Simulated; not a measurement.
# CH7BOSi: single points with varied inputs, part 2 of 2

Gaussian basis; the settings change from run to run. The steps go on from the part before.

## (6) wB97X-V/aug-cc-pVDZ

Options: relativity set to scalar.

Contents of in.yaml:

```yaml
crystal:
  periodic: [false, false, false]
  atoms:
    - {symbol: B, position_ang: [-0.666070, 1.698915, -0.205337]}
    - {symbol: C, position_ang: [-0.485668, 0.237837, -0.634242]}
    - {symbol: Si, position_ang: [0.694764, -0.651550, 0.538552]}
    - {symbol: O, position_ang: [0.986332, -2.189490, 0.022783]}
    - {symbol: H, position_ang: [0.077035, 2.549697, -0.604395]}
    - {symbol: H, position_ang: [-1.515234, 2.007548, 0.581667]}
    - {symbol: H, position_ang: [-0.010541, 0.113324, -1.613156]}
    - {symbol: H, position_ang: [-1.406770, -0.353607, -0.578487]}
    - {symbol: H, position_ang: [2.020554, 0.007063, 0.554430]}
    - {symbol: H, position_ang: [0.107323, -0.659551, 1.906243]}
    - {symbol: H, position_ang: [0.263674, -2.817285, 0.052442]}
basis:
  gaussian: {orbitals: aug-cc-pVDZ}
hamiltonian: {xc: {name: wB97X-V}, pseudopotentials: {relativity: scalar}}
output: {forces: true}
```

On the command line:

```sh
$ dft run in.yaml --threads 2 --pin off --events-out ev --progress --plain --max-ram 4352MiB
```

Output (excerpt; [...] marks lines left out):

```text
Functional definition: wB97X-V
  name "wB97X-V"
  cite "Mardirossian & Head-Gordon, Phys. Chem. Chem. Phys. 16, 9904 (2014) doi:10.1039/C3CP54374A"
  cite "Becke, J. Chem. Phys. 107, 8554 (1997) doi:10.1063/1.475007"
  cite "Vydrov & Van Voorhis, J. Chem. Phys. 133, 244103 (2010) doi:10.1063/1.3521275"
[...]
      + integral(e_c_pw_opposite_spin*poly(b97_u_opposite, cos0, cos1)) + vv10(b, c)
1390 factors; their error is unknown
670 factors; integrals over basis functions are off by at most 7.2e-6 eV
[...]
mean field -11767.32684340 eV, -432.4412853143 hartree, gradient 2.4e-5 eV, S^2 0.000000; 0 other end points of the search recorded, 0 dependent functions left out
[...]
reference -11767.32683971 eV, -432.4412851786 hartree; 20, 20 occupied and 139, 139 virtual orbitals, 1390 factors
Total energy: -11767.32683971 eV, -432.4412851786 hartree
Relativity: scalar
[...]
Atom 1 at    -0.485668     0.237837    -0.634242 Å, force     0.021284    -0.125198    -0.032244 eV/Å
Atom 2 at     0.694764    -0.651550     0.538552 Å, force    -0.190597     1.166176     0.441492 eV/Å
Atom 3 at     0.986332    -2.189490     0.022783 Å, force     0.356065    -1.188198    -0.431951 eV/Å
Atom 4 at     0.077035     2.549697    -0.604395 Å, force     0.147594     0.158875    -0.078769 eV/Å
Atom 5 at    -1.515234     2.007548     0.581667 Å, force    -0.164183     0.052862     0.153492 eV/Å
Atom 6 at    -0.010541     0.113324    -1.613156 Å, force     0.077662    -0.005222    -0.223233 eV/Å
Atom 7 at    -1.406770    -0.353607    -0.578487 Å, force    -0.210356    -0.108560    -0.007515 eV/Å
Atom 8 at     2.020554     0.007063     0.554430 Å, force     0.165489     0.071019     0.000006 eV/Å
Atom 9 at     0.107323    -0.659551     1.906243 Å, force    -0.062249    -0.015389     0.162900 eV/Å
Atom 10 at     0.263674    -2.817285     0.052442 Å, force    -0.117937    -0.123390    -0.002510 eV/Å
Dipole moment:    -0.275824    -0.199859    -0.050797 e Å
```

Wall time 9.5 s (2 threads of AMD EPYC 7B13, shared host); peak memory 0.57 GiB.

Largest force 1.313 eV/Å, dipole 1.65 D.

## (7) SPW92/x2c-TZVPPall

Options: multiplicity 3, atoms shaken by 0.08 Å.

Contents of in.yaml:

```yaml
crystal:
  periodic: [false, false, false]
  atoms:
    - {symbol: B, position_ang: [-0.597199, 1.672642, -0.177808]}
    - {symbol: C, position_ang: [-0.458997, 0.183002, -0.703776]}
    - {symbol: Si, position_ang: [0.588261, -0.643724, 0.543901]}
    - {symbol: O, position_ang: [1.075699, -2.157334, -0.050736]}
    - {symbol: H, position_ang: [0.126489, 2.567376, -0.541667]}
    - {symbol: H, position_ang: [-1.602858, 1.898109, 0.607976]}
    - {symbol: H, position_ang: [0.057527, 0.024992, -1.660528]}
    - {symbol: H, position_ang: [-1.326424, -0.539065, -0.684903]}
    - {symbol: H, position_ang: [1.998146, -0.098866, 0.571596]}
    - {symbol: H, position_ang: [0.175921, -0.627591, 1.891068]}
    - {symbol: H, position_ang: [0.328261, -2.698455, -0.006855]}
basis:
  gaussian: {orbitals: x2c-TZVPPall}
magnetization: {spin_polarized: true, initial_magnetization: 2}
hamiltonian: {xc: {name: SPW92}}
output: {forces: true}
```

Launched as before.

Output (excerpt; [...] marks lines left out):

```text
Functional definition: SPW92
  name "SPW92"
  cite "Dirac, Proc. Camb. Phil. Soc. 26, 376 (1930) doi:10.1017/S0305004100016108"
  cite "Slater, Phys. Rev. 81, 385 (1951) doi:10.1103/PhysRev.81.385"
  cite "Perdew & Wang, Phys. Rev. B 45, 13244 (1992) doi:10.1103/PhysRevB.45.13244"
[...]
1216 factors; their error is unknown
[...]
mean field -11702.73410932 eV, -430.0675461195 hartree, gradient 2.0e-5 eV, S^2 2.002296; 8 other end points of the search recorded, 0 dependent functions left out
[...]
reference -11702.73415284 eV, -430.0675477189 hartree; 21, 19 occupied and 212, 214 virtual orbitals, 1216 factors
Total energy: -11702.73415284 eV, -430.0675477189 hartree
Relativity: scalar
Atom 0 at    -0.597199     1.672642    -0.177808 Å, force     0.830986    -0.385193     0.080785 eV/Å
Atom 1 at    -0.458997     0.183002    -0.703776 Å, force    -1.410294    -0.924548     0.295167 eV/Å
Atom 2 at     0.588261    -0.643724     0.543901 Å, force     2.841623     0.394198    -0.621039 eV/Å
Atom 3 at     1.075699    -2.157334    -0.050736 Å, force     1.314623     2.110754     0.056881 eV/Å
Atom 4 at     0.126489     2.567376    -0.541667 Å, force    -0.204763     0.290934     0.438280 eV/Å
Atom 5 at    -1.602858     1.898109     0.607976 Å, force     0.239222    -0.131223    -0.720826 eV/Å
Atom 6 at     0.057527     0.024992    -1.660528 Å, force    -0.417575     0.533610    -0.671587 eV/Å
Atom 7 at    -1.326424    -0.539065    -0.684903 Å, force     0.314025     0.379984    -0.179692 eV/Å
Atom 8 at     1.998146    -0.098866     0.571596 Å, force    -0.254752     0.329370    -0.160896 eV/Å
Atom 9 at     0.175921    -0.627591     1.891068 Å, force    -1.089351    -0.176167     1.447172 eV/Å
Atom 10 at     0.328261    -2.698455    -0.006855 Å, force    -2.163744    -2.421719     0.035755 eV/Å
Dipole moment:    -0.349699    -0.567284    -0.038765 e Å
```

It took 9 s on 2 threads of AMD EPYC 7B13, shared host; peak memory 0.7 GiB.

Largest force 3.248 eV/Å, dipole 3.21 D, ⟨S²⟩ 2.002.

## (8) MP2/def2-TZVPD

Set apart from the defaults: multiplicity 3, restricted open-shell orbitals, a grid of angular degree 23, high accuracy.

Contents of in.yaml:

```yaml
crystal:
  periodic: [false, false, false]
  atoms:
    - {symbol: B, position_ang: [-0.666070, 1.698915, -0.205337]}
    - {symbol: C, position_ang: [-0.485668, 0.237837, -0.634242]}
    - {symbol: Si, position_ang: [0.694764, -0.651550, 0.538552]}
    - {symbol: O, position_ang: [0.986332, -2.189490, 0.022783]}
    - {symbol: H, position_ang: [0.077035, 2.549697, -0.604395]}
    - {symbol: H, position_ang: [-1.515234, 2.007548, 0.581667]}
    - {symbol: H, position_ang: [-0.010541, 0.113324, -1.613156]}
    - {symbol: H, position_ang: [-1.406770, -0.353607, -0.578487]}
    - {symbol: H, position_ang: [2.020554, 0.007063, 0.554430]}
    - {symbol: H, position_ang: [0.107323, -0.659551, 1.906243]}
    - {symbol: H, position_ang: [0.263674, -2.817285, 0.052442]}
basis:
  gaussian: {orbitals: def2-TZVPD, final_grid: {core_spheres: 8, valence_spheres: 7, degree: 23}}
magnetization: {spin_polarized: false, initial_magnetization: 2}
hamiltonian: {xc: {name: HF}}
correlation: {method: mp2}
accuracy: high
output: {forces: true}
```

Launched as before.

Output (excerpt; [...] marks lines left out):

```text
Functional definition: HF
  name "HF"
  cite "Fock, Z. Phys. 61, 126 (1930) doi:10.1007/BF01340294"
  parent pbe
[...]
3702 factors; integrals over basis functions are off by at most 4.0e-9 eV
[...]
mean field -11709.60846613 eV, -430.3201740726 hartree, gradient 1.6e-8 eV, S^2 2.000000; 13 other end points of the search recorded, 0 dependent functions left out
[...]
8 core orbitals not correlated: weight in the atoms' cores, before any rotation towards them, 1.000 or more for the frozen orbitals, at most 0.000 for the correlated occupied ones
reference -11709.60846613 eV, -430.3201740726 hartree; 13, 11 occupied and 199, 201 virtual orbitals, 3702 factors
second order -16.97500287 eV of doubles, -0.12097391 eV of singles
[...]
Total energy: -11726.70444291 eV, -430.9484396312 hartree
Atom 0 at    -0.666070     1.698915    -0.205337 Å, force     0.378429     4.645837     2.714539 eV/Å
Atom 1 at    -0.485668     0.237837    -0.634242 Å, force    -0.345905    -3.965162    -2.307906 eV/Å
Atom 2 at     0.694764    -0.651550     0.538552 Å, force     1.367660     0.678011     2.085715 eV/Å
Atom 3 at     0.986332    -2.189490     0.022783 Å, force     0.009030     0.297893    -0.400040 eV/Å
Atom 4 at     0.077035     2.549697    -0.604395 Å, force     0.328682    -0.580574    -0.697169 eV/Å
Atom 5 at    -1.515234     2.007548     0.581667 Å, force    -0.448364    -0.836107    -0.127474 eV/Å
Atom 6 at    -0.010541     0.113324    -1.613156 Å, force    -0.391810     0.002942    -0.260337 eV/Å
Atom 7 at    -1.406770    -0.353607    -0.578487 Å, force    -0.161006     0.126408    -0.449921 eV/Å
Atom 8 at     2.020554     0.007063     0.554430 Å, force    -0.238705    -0.016438    -0.275839 eV/Å
Atom 9 at     0.107323    -0.659551     1.906243 Å, force    -0.227870     0.027789    -0.335444 eV/Å
Atom 10 at     0.263674    -2.817285     0.052442 Å, force    -0.270140    -0.380600     0.053874 eV/Å
Dipole moment:    -0.067577    -0.912058    -0.088336 e Å
```

It took 2.3 min on 2 threads of AMD EPYC 7B13, shared host; peak memory 1.6 GiB.

Largest force 5.394 eV/Å, dipole 4.41 D.

## (9) MP2/def2-TZVPD

Set apart from the defaults: multiplicity 3, density fitting with cc-pVTZ-jkfit, a point charge of -1.00 e beside it, the search for lower states set to full.

Edit in.yaml of step 8 so:

```diff
@@ -15,7 +15,6 @@
 basis:
-  gaussian: {orbitals: def2-TZVPD, final_grid: {core_spheres: 8, valence_spheres: 7, degree: 23}}
-magnetization: {spin_polarized: false, initial_magnetization: 2}
+  gaussian: {orbitals: def2-TZVPD, fitting: {mean_field: cc-pVTZ-jkfit}, point_charges: [{charge: -1.00, position_ang: [4.553, 0.160, -0.119]}]}
+magnetization: {spin_polarized: true, initial_magnetization: 2}
 hamiltonian: {xc: {name: HF}}
 correlation: {method: mp2}
-accuracy: high
-output: {forces: true}
+scf: {lower_state_search: full}
```

The command is unchanged.

Output (excerpt; [...] marks lines left out):

```text
Functional definition: HF
  name "HF"
  cite "Fock, Z. Phys. 61, 126 (1930) doi:10.1007/BF01340294"
  parent pbe
[...]
568 factors; integrals over basis functions are off by at most 6.8e-1 eV
[...]
mean field -11710.07099798 eV, -430.3371718044 hartree, gradient 2.9e-6 eV, S^2 2.020129; 14 other end points of the search recorded, 0 dependent functions left out
8 core orbitals not correlated: weight in the atoms' cores, before any rotation towards them, 1.000 or more for the frozen orbitals, at most 0.000 for the correlated occupied ones
reference -11710.07099798 eV, -430.3371718044 hartree; 13, 11 occupied and 199, 201 virtual orbitals, 568 factors
second order -16.83359522 eV of doubles, -0.00000000 eV of singles
Total energy: -11726.90459320 eV, -430.9557950185 hartree
```

Run time: 35 s. Hardware: 2 threads of AMD EPYC 7B13, shared host.

⟨S²⟩ 2.020.

## (10) The runs in one table

| level | charge | multiplicity | geometry | functions | energy (eV) | time |
| --- | --- | --- | --- | --- | --- | --- |
| B97/def2-TZVP | 0 | 1 | relaxed | 172 | -11752.512 | 27 s |
| PBE-QIDH/def2-SVP | 0 | 1 | relaxed | 95 | -11735.283 | 3.8 s |
| B2PLYP/def2-SVP | 0 | 1 | scaled | 95 | -11739.041 | 1.9 s |
| PBE/def2-TZVPP | 0 | 1 | relaxed | 233 | -11745.442 | 2.7 s |
| wB97X-V/aug-cc-pVDZ | 0 | 1 | relaxed | 159 | -11767.327 | 9.5 s |
| SPW92/x2c-TZVPPall | 0 | 3 | shaken | 233 | -11702.734 | 9 s |
| MP2/def2-TZVPD | 0 | 3 | relaxed | 220 | -11726.704 | 2.3 min |
| MP2/def2-TZVPD | 0 | 3 | relaxed, point charge | 220 | -11726.905 | 35 s |

## (11) What came out

This closing draws on all 2 parts.

```
                                         quantity                    value
                                             runs                        8
                                         quickest   B2PLYP/def2-SVP, 1.9 s
                                          slowest  MP2/def2-TZVPD, 2.3 min
spread of total energies, same state and geometry                  32.0 eV
                  dipole, same state and geometry           1.65 to 1.83 D
```

What this shows: Run time spans a factor of 73, from B2PLYP/def2-SVP to MP2/def2-TZVPD. The jobs differ in tasks and options as well as level. The totals spread over 32 eV; they can't be compared across methods or bases. Some of these runs are scalar-relativistic and others not, which shifts the totals of all-electron atoms past neon by eV; core potentials, where a basis has them, take the core out of the total altogether. At the PBE0-D4/def2-TZVP geometry and in the same state, runs without warnings or point charges leave forces up to 1.31 eV/Å (wB97X-V/aug-cc-pVDZ), against 2.9 eV/Å where the atoms were moved. At that geometry and state the dipole changes by 11 % between the lowest and highest value.
